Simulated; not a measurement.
# ScPt: one atom moved over a plane

Aim: for ScPt, map the energy of atom 2 (Pt) over a plane.

Method: DFT r2SCAN, scalar-relativistic, plane waves, PAW.

## (1) The system as given

Symmetry: Pm-3m, No. 221, cubic system. Conventional cell: a = 3.270 Å, b = 3.270 Å, c = 3.270 Å, α = 90.00°, β = 90.00°, γ = 90.00°. Around Sc (site symmetry m-3m) lie 8 Pt at 2.83 Å. Around Pt (site symmetry m-3m) lie 8 Sc at 2.83 Å.

Coordinates:

```
CELL_PARAMETERS angstrom
3.27000 0.00000 0.00000
0.00000 3.27000 0.00000
0.00000 0.00000 3.27000
ATOMIC_POSITIONS crystal
Sc 0.50000 0.50000 0.50000
Pt 0.00000 0.00000 0.00000
```

The cell is taken as given, not relaxed at this level.

## (2) The reference: the undisturbed cell on the scan's mesh

input.yaml

```yaml
crystal:
  lattice:
    - [3.27, 0.0, 0.0]
    - [0.0, 3.27, 0.0]
    - [0.0, 0.0, 3.27]
  atoms:
    - { symbol: Sc, position: [0.5, 0.5, 0.5] }
    - { symbol: Pt, position: [0.0, 0.0, 0.0] }
basis:
  ecutwfc: 500
kpoints:
  mp_grid: { grid: [14, 14, 14] }
hamiltonian:
  xc: r2scan
scf:
  occupations: { method: gaussian, width: 0.15 }
output:
  forces: true
  stress: true
  eigenvalues: true
  write_density: true
  write_potential: true
  elf: true
  volumetric_format: npy
```

Launch:

```console
$ dft run input.yaml --threads 1 --pin off --max-ram 2560MiB --backend cpu --events-out ev --progress --plain --runs-dir out
```

The log of the run, cut to the lines that bear on the results:

```text
Warning: RAYON_NUM_THREADS=1 ignored (pool sized by the plan → 1); use --threads N
[...]
Pseudopotentials: kind: paw
Pseudopotential: Sc, paw, valence charge 11, recommended cutoff 500 eV (meta_gga), Sc.paw
Pseudopotential: Pt, paw, valence charge 18, recommended cutoff 500 eV (meta_gga), Pt.paw
Functional definition: r2SCAN
[...]
Crystal: 2 atoms, lattice volume = 34.966 Å³
Basis set: ecut = 500 eV, 895 PW (Γ), exchange–correlation on 96×96×96 points (64 copies of the dense FFT grid, shifted against one another)
Bands: 19, of which v1, the nominal top of the filled ones, is band 15 counted from 1 (14 counted from 0)
Symmetry: 48 space group operations
Space group: Pm-3m (ITA 221), of the structure as read, at distance tolerance 3.3e-5 Å
k-points: 120 of 2744
[...]
SCF iter   1: F=—  HF=-14680.015891 eV  |F-HF|=—  |Δ(HF+E_count)|=         —  Δρ=1.99e-2  dr2=2.47e-1  dr2_τ=2.93e-2  ethr=1.77e-3  ⟨swp⟩=4.6  Hψ=8995  notcnv=0
[...]
SCF iter   7: F=-14680.011273 eV  HF=-14680.011273 eV  |F-HF|=2.64e-8  |Δ(HF+E_count)|=   6.13e-7  Δρ=9.73e-6  dr2=2.58e-8  dr2_τ=1.03e-9  ethr=3.45e-10  ⟨swp⟩=9.7  Hψ=14675  notcnv=0
[...]
SCF converged after 7 iterations
Free energy (F): -14680.011273 eV
[...]
E sigma→0 (E₀):  -14680.005909 eV
Entropy (-TS):   -0.010728 eV (-5.364 meV/atom)
Fermi energy:    17.165580 eV
[...]
--- Forces (eV/Å), atoms counted from 1 ---
  atom   1  Sc     0.00000000    -0.00000000    -0.00000000
  atom   2  Pt    -0.00000000     0.00000000     0.00000000
[...]
--- Stress (GPa, compression-positive) ---
        2.058118      -0.000000       0.000000
       -0.000000       2.058118       0.000000
        0.000000       0.000000       2.058118
  P = ⅓ Tr σ = 2.0581 GPa (20.581 kbar)
--- Band table (eV; the first three rows and the last of 120) ---
  k-point 0: bands = ["-83.5518", "-37.1555", "-37.1555", "-37.1555", "-34.8817", "-12.4158", "-12.4158", "-12.4158", "8.6448", "11.6821", "11.6821", "14.1640", "14.1640", "14.1640", "18.8556", "18.8556", "20.8138", "20.8138", "20.8138"]
[...]
```

Run time: 14 s. Hardware: 1 thread of Arm Neoverse V1, shared host; peak memory 0.42 GiB.

Density in a lattice plane of the grid's cell (edges 3.27 and 3.27 Å, at 0.000 of the third edge), which holds Pt.

Values in e/Å³, 12 rows by 12 columns:
```
10.30  8.65  4.92  1.69  0.55  0.27  0.22  0.27  0.55  1.69  4.92  8.65
 6.13  4.92  2.59  0.96  0.41  0.23  0.20  0.23  0.41  0.96  2.59  4.92
 2.13  1.69  0.96  0.50  0.29  0.19  0.17  0.19  0.29  0.50  0.96  1.69
 0.63  0.55  0.41  0.29  0.20  0.15  0.14  0.15  0.20  0.29  0.41  0.55
 0.28  0.27  0.23  0.19  0.15  0.12  0.11  0.12  0.15  0.19  0.23  0.27
 0.23  0.22  0.20  0.17  0.14  0.11  0.10  0.11  0.14  0.17  0.20  0.22
 0.28  0.27  0.23  0.19  0.15  0.12  0.11  0.12  0.15  0.19  0.23  0.27
 0.63  0.55  0.41  0.29  0.20  0.15  0.14  0.15  0.20  0.29  0.41  0.55
 2.13  1.69  0.96  0.50  0.29  0.19  0.17  0.19  0.29  0.50  0.96  1.69
 6.13  4.92  2.59  0.96  0.41  0.23  0.20  0.23  0.41  0.96  2.59  4.92
10.30  8.65  4.92  1.69  0.55  0.27  0.22  0.27  0.55  1.69  4.92  8.65
12.03 10.30  6.13  2.13  0.63  0.28  0.23  0.28  0.63  2.13  6.13 10.30
```
Columns run along the first of these edges and rows up along the second, over one cell in 12 and 12 even steps from the bottom left corner. Atoms in the plane (fractional): Pt at (0.00, 0.00).

ELF in the same plane.

Ten even steps from '0' (0.13) to '9' (0.68):
```
999987533233333233578999
999986533333333333568999
998875433333333333457889
777654433444444433445677
555443344443334444334455
333333444433333444433333
222334444322222344443322
233334443211011234443333
333334432100000123443333
333334332100000123343333
333334432100000123443333
233334443211011234443333
222334444322222344443322
333333444433333444433333
555443344443334444334455
777654433444444433445677
998875433333333333457889
999986533333333333568999
999987533233333233578999
999997533233333233579999
```
Columns run along the first of these edges and rows up along the second, over one cell in 24 and 20 even steps from the bottom left corner. Atoms in the plane (fractional): Pt at (0.00, 0.00).

Both are smooth fields of the valence electrons: close to the nuclei they are not physical.

Reference values: F = -14680.0113 eV; pressure 2.06 GPa; largest force 0.000 eV/Å; gap on the mesh none (metal).

## (3) Setting up one atom moved over a plane

Atom 2 (Pt) is moved by p along (1.000, 0.000, 0.000) and q along (0.000, 1.000, 0.000) (Å), all else fixed; its images in the other cells move with it. Points alike by symmetry are run once.

## (4) Point p = -0.300, q = -0.300

Edit input.yaml of step 2 so:

```diff
@@ -7,3 +7,3 @@
     - { symbol: Sc, position: [0.5, 0.5, 0.5] }
-    - { symbol: Pt, position: [0.0, 0.0, 0.0] }
+    - { symbol: Pt, position: [-0.0917431193, -0.0917431193, 0.0] }
 basis:
@@ -20,5 +20 @@
   eigenvalues: true
-  write_density: true
-  write_potential: true
-  elf: true
-  volumetric_format: npy
```

Launch:

```console
$ dft run input.yaml --threads 1 --pin off --max-ram 2560MiB --backend cpu --events-out ev --progress --plain --runs-dir out
```

The log of the run, cut to the lines that bear on the results:

```text
Warning: RAYON_NUM_THREADS=1 ignored (pool sized by the plan → 1); use --threads N
[...]
[... 4 set-up lines as earlier in the session ...]
[...]
Crystal: 2 atoms, lattice volume = 34.966 Å³
Basis set: ecut = 500 eV, 895 PW (Γ), exchange–correlation on 96×96×96 points (64 copies of the dense FFT grid, shifted against one another)
Bands: 19, of which v1, the nominal top of the filled ones, is band 15 counted from 1 (14 counted from 0)
Symmetry: 4 space group operations
Space group: Amm2 (ITA 38), of the structure as read, at distance tolerance 3.3e-5 Å
k-points: 456 of 2744 (time reversal used)
[...]
SCF iter   1: F=—  HF=-14679.605840 eV  |F-HF|=—  |Δ(HF+E_count)|=         —  Δρ=2.03e-2  dr2=2.49e-1  dr2_τ=4.02e-2  ethr=1.77e-3  ⟨swp⟩=4.8  Hψ=34269  notcnv=0
[...]
SCF iter   7: F=-14679.610535 eV  HF=-14679.610535 eV  |F-HF|=2.24e-8  |Δ(HF+E_count)|=   1.12e-6  Δρ=1.55e-5  dr2=9.45e-8  dr2_τ=6.14e-9  ethr=3.45e-10  ⟨swp⟩=6.4  Hψ=38194  notcnv=0
[...]
SCF converged after 7 iterations
Free energy (F): -14679.610535 eV
[...]
E sigma→0 (E₀):  -14679.604819 eV
Entropy (-TS):   -0.011433 eV (-5.716 meV/atom)
Fermi energy:    17.147913 eV
[...]
--- Forces (eV/Å), atoms counted from 1 ---
  atom   1  Sc    -1.55899051    -1.55899051     0.00000000
  atom   2  Pt     1.55907988     1.55907988     0.00000000
[...]
--- Stress (GPa, compression-positive) ---
        9.552700       5.364953       0.000000
        5.364953       9.552700       0.000000
        0.000000       0.000000      11.907124
  P = ⅓ Tr σ = 10.3375 GPa (103.375 kbar)
--- Band table (eV; the first three rows and the last of 456) ---
  k-point 0: bands = ["-83.6654", "-37.3172", "-37.3171", "-37.2400", "-34.6237", "-12.2263", "-12.1978", "-12.1940", "8.7344", "11.4269", "11.7083", "13.6954", "14.1768", "14.1814", "18.1889", "18.9257", "20.5648", "20.6502", "21.2435"]
[...]
```

It took 59 s on 1 thread of Arm Neoverse V1, shared host; peak memory 0.69 GiB.

## (5) p = -0.300, q = 0.000

Edit input.yaml of step 4 so:

```diff
@@ -7,3 +7,3 @@
     - { symbol: Sc, position: [0.5, 0.5, 0.5] }
-    - { symbol: Pt, position: [-0.0917431193, -0.0917431193, 0.0] }
+    - { symbol: Pt, position: [-0.0917431193, 0.0, 0.0] }
 basis:
```

Launch:

```console
$ dft run input.yaml --threads 1 --pin off --max-ram 2560MiB --backend cpu --events-out ev --progress --plain --runs-dir out
```

The log of the run, cut to the lines that bear on the results:

```text
Warning: RAYON_NUM_THREADS=1 ignored (pool sized by the plan → 1); use --threads N
[...]
[... 4 set-up lines as earlier in the session ...]
[...]
Crystal: 2 atoms, lattice volume = 34.966 Å³
Basis set: ecut = 500 eV, 895 PW (Γ), exchange–correlation on 96×96×96 points (64 copies of the dense FFT grid, shifted against one another)
Bands: 19, of which v1, the nominal top of the filled ones, is band 15 counted from 1 (14 counted from 0)
Symmetry: 8 space group operations
Space group: P4mm (ITA 99), of the structure as read, at distance tolerance 3.3e-5 Å
k-points: 288 of 2744 (time reversal used)
[...]
SCF iter   1: F=—  HF=-14679.833805 eV  |F-HF|=—  |Δ(HF+E_count)|=         —  Δρ=2.00e-2  dr2=2.47e-1  dr2_τ=3.38e-2  ethr=1.77e-3  ⟨swp⟩=4.7  Hψ=21610  notcnv=0
[...]
SCF iter   7: F=-14679.833817 eV  HF=-14679.833817 eV  |F-HF|=3.94e-8  |Δ(HF+E_count)|=   8.97e-7  Δρ=1.48e-5  dr2=9.90e-8  dr2_τ=6.26e-9  ethr=3.45e-10  ⟨swp⟩=6.0  Hψ=23658  notcnv=0
[...]
SCF converged after 7 iterations
Free energy (F): -14679.833817 eV
[...]
E sigma→0 (E₀):  -14679.828380 eV
Entropy (-TS):   -0.010873 eV (-5.437 meV/atom)
Fermi energy:    17.158586 eV
[...]
--- Forces (eV/Å), atoms counted from 1 ---
  atom   1  Sc    -1.24641149    -0.00000000     0.00000000
  atom   2  Pt     1.24659408    -0.00000000     0.00000000
[...]
--- Stress (GPa, compression-positive) ---
        4.808611      -0.000000       0.000000
        0.000000       6.485396       0.000000
        0.000000       0.000000       6.485396
  P = ⅓ Tr σ = 5.9265 GPa (59.265 kbar)
--- Band table (eV; the first three rows and the last of 288) ---
  k-point 0: bands = ["-83.6045", "-37.2289", "-37.2289", "-37.1961", "-34.7593", "-12.3329", "-12.3048", "-12.3048", "8.6877", "11.4929", "11.7717", "13.9116", "14.1982", "14.1982", "18.3147", "19.0806", "20.6681", "20.6681", "21.0247"]
[...]
```

Run time: 39 s. Hardware: 1 thread of Arm Neoverse V1, shared host; peak memory 0.57 GiB.

## (6) At p = -0.300, q = -0.150

Edit input.yaml of step 5 so:

```diff
@@ -7,3 +7,3 @@
     - { symbol: Sc, position: [0.5, 0.5, 0.5] }
-    - { symbol: Pt, position: [-0.0917431193, 0.0, 0.0] }
+    - { symbol: Pt, position: [-0.0917431193, -0.0458715596, 0.0] }
 basis:
```

Launch:

```console
$ dft run input.yaml --threads 1 --pin off --max-ram 2560MiB --backend cpu --events-out ev --progress --plain --runs-dir out
```

The log of the run, cut to the lines that bear on the results:

```text
Warning: RAYON_NUM_THREADS=1 ignored (pool sized by the plan → 1); use --threads N
[...]
[... 4 set-up lines as earlier in the session ...]
[...]
Crystal: 2 atoms, lattice volume = 34.966 Å³
Basis set: ecut = 500 eV, 895 PW (Γ), exchange–correlation on 96×96×96 points (64 copies of the dense FFT grid, shifted against one another)
Bands: 19, of which v1, the nominal top of the filled ones, is band 15 counted from 1 (14 counted from 0)
Symmetry: 2 space group operations
Space group: Pm (ITA 6), of the structure as read, at distance tolerance 3.3e-5 Å
k-points: 800 of 2744 (time reversal used)
[...]
SCF iter   1: F=—  HF=-14679.778925 eV  |F-HF|=—  |Δ(HF+E_count)|=         —  Δρ=2.01e-2  dr2=2.48e-1  dr2_τ=3.54e-2  ethr=1.77e-3  ⟨swp⟩=4.7  Hψ=60033  notcnv=0
[...]
SCF iter   8: F=-14679.780164 eV  HF=-14679.780164 eV  |F-HF|=2.92e-9  |Δ(HF+E_count)|=   2.52e-8  Δρ=3.35e-6  dr2=5.46e-9  dr2_τ=5.78e-10  ethr=3.45e-10  ⟨swp⟩=4.0  Hψ=46490  notcnv=0
[...]
SCF converged after 8 iterations
Free energy (F): -14679.780164 eV
[...]
E sigma→0 (E₀):  -14679.774733 eV
Entropy (-TS):   -0.010861 eV (-5.431 meV/atom)
Fermi energy:    17.156329 eV
[...]
--- Forces (eV/Å), atoms counted from 1 ---
  atom   1  Sc    -1.32325134    -0.72582066     0.00000000
  atom   2  Pt     1.32324797     0.72580052     0.00000000
[...]
--- Stress (GPa, compression-positive) ---
        5.991218       2.615102       0.000000
        2.615102       7.295084       0.000000
        0.000000       0.000000       7.832010
  P = ⅓ Tr σ = 7.0394 GPa (70.394 kbar)
--- Band table (eV; the first three rows and the last of 800) ---
  k-point 0: bands = ["-83.6204", "-37.2529", "-37.2518", "-37.2066", "-34.7219", "-12.3011", "-12.2771", "-12.2736", "8.6998", "11.4894", "11.7412", "13.8582", "14.1922", "14.1923", "18.3178", "18.9964", "20.6436", "20.6648", "21.0797"]
[...]
```

Wall time 1.9 min (1 thread of Arm Neoverse V1, shared host); peak memory 0.94 GiB.

## (7) Point p = -0.150, q = 0.000

Edit input.yaml of step 6 so:

```diff
@@ -7,3 +7,3 @@
     - { symbol: Sc, position: [0.5, 0.5, 0.5] }
-    - { symbol: Pt, position: [-0.0917431193, -0.0458715596, 0.0] }
+    - { symbol: Pt, position: [-0.0458715596, 0.0, 0.0] }
 basis:
```

Launch:

```console
$ dft run input.yaml --threads 1 --pin off --max-ram 2560MiB --backend cpu --events-out ev --progress --plain --runs-dir out
```

The log of the run, cut to the lines that bear on the results:

```text
[...]
SCF converged after 7 iterations
Free energy (F): -14679.968855 eV
[...]
E sigma→0 (E₀):  -14679.963590 eV
Entropy (-TS):   -0.010529 eV (-5.265 meV/atom)
Fermi energy:    17.164796 eV
[...]
--- Forces (eV/Å), atoms counted from 1 ---
  atom   1  Sc    -0.57469554    -0.00000000     0.00000000
  atom   2  Pt     0.57502681    -0.00000000     0.00000000
[...]
--- Stress (GPa, compression-positive) ---
        2.800529       0.000000       0.000000
        0.000000       3.157387       0.000000
        0.000000       0.000000       3.157387
  P = ⅓ Tr σ = 3.0384 GPa (30.384 kbar)
--- Band table (eV; the first three rows and the last of 288) ---
  k-point 0: bands = ["-83.5651", "-37.1740", "-37.1740", "-37.1658", "-34.8487", "-12.3933", "-12.3857", "-12.3857", "8.6560", "11.6344", "11.7046", "14.1005", "14.1730", "14.1730", "18.7054", "18.9139", "20.7760", "20.7760", "20.8668"]
[...]
```

Wall time 36 s (1 thread of Arm Neoverse V1, shared host); peak memory 0.57 GiB.

## (8) p = -0.150, q = -0.150

Edit input.yaml of step 7 so:

```diff
@@ -7,3 +7,3 @@
     - { symbol: Sc, position: [0.5, 0.5, 0.5] }
-    - { symbol: Pt, position: [-0.0458715596, 0.0, 0.0] }
+    - { symbol: Pt, position: [-0.0458715596, -0.0458715596, 0.0] }
 basis:
```

Launch:

```console
$ dft run input.yaml --threads 1 --pin off --max-ram 2560MiB --backend cpu --events-out ev --progress --plain --runs-dir out
```

The log of the run, cut to the lines that bear on the results:

```text
[...]
SCF converged after 8 iterations
Free energy (F): -14679.923698 eV
[...]
E sigma→0 (E₀):  -14679.918471 eV
Entropy (-TS):   -0.010454 eV (-5.227 meV/atom)
Fermi energy:    17.163030 eV
[...]
--- Forces (eV/Å), atoms counted from 1 ---
  atom   1  Sc    -0.61182017    -0.61182017     0.00000000
  atom   2  Pt     0.61181514     0.61181514     0.00000000
[...]
--- Stress (GPa, compression-positive) ---
        3.914129       1.273600       0.000000
        1.273600       3.914129       0.000000
        0.000000       0.000000       4.317073
  P = ⅓ Tr σ = 4.0484 GPa (40.484 kbar)
--- Band table (eV; the first three rows and the last of 456) ---
  k-point 0: bands = ["-83.5795", "-37.1953", "-37.1941", "-37.1756", "-34.8138", "-12.3644", "-12.3589", "-12.3545", "8.6674", "11.6202", "11.6907", "14.0414", "14.1758", "14.1778", "18.6625", "18.8685", "20.7439", "20.7478", "20.9194"]
[...]
```

Wall time 66 s (1 thread of Arm Neoverse V1, shared host); peak memory 0.7 GiB.

## (9) All points together

Energy above the undisturbed cell in eV/cell; points alike by symmetry are filled in, and a dash was not computed:

| p \ q | -0.300 | -0.150 | 0.000 | 0.150 | 0.300 |
| --- | --- | --- | --- | --- | --- |
| -0.300 | 0.401 | 0.231 | 0.177 | 0.231 | 0.401 |
| -0.150 | 0.231 | 0.088 | 0.042 | 0.088 | 0.231 |
| 0.000 | 0.177 | 0.042 | 0.000 | 0.042 | 0.177 |
| 0.150 | 0.231 | 0.088 | 0.042 | 0.088 | 0.231 |
| 0.300 | 0.401 | 0.231 | 0.177 | 0.231 | 0.401 |

Pressure in GPa:

```csv
p \ q,-0.300,-0.150,0.000,0.150,0.300
-0.300,10.3,7.0,5.9,7.0,10.3
-0.150,7.0,4.0,3.0,4.0,7.0
0.000,5.9,3.0,2.1,3.0,5.9
0.150,7.0,4.0,3.0,4.0,7.0
0.300,10.3,7.0,5.9,7.0,10.3
```

## (10) What came out

```
                         quantity                                       value
                    highest point  0.401 eV/cell at (p, q) = (-0.300, -0.300)
lowest point away from the origin            0.042 eV/cell at (-0.150, 0.000)
```

No computed point lies below the origin. Spin-orbit coupling is left out for Pt.
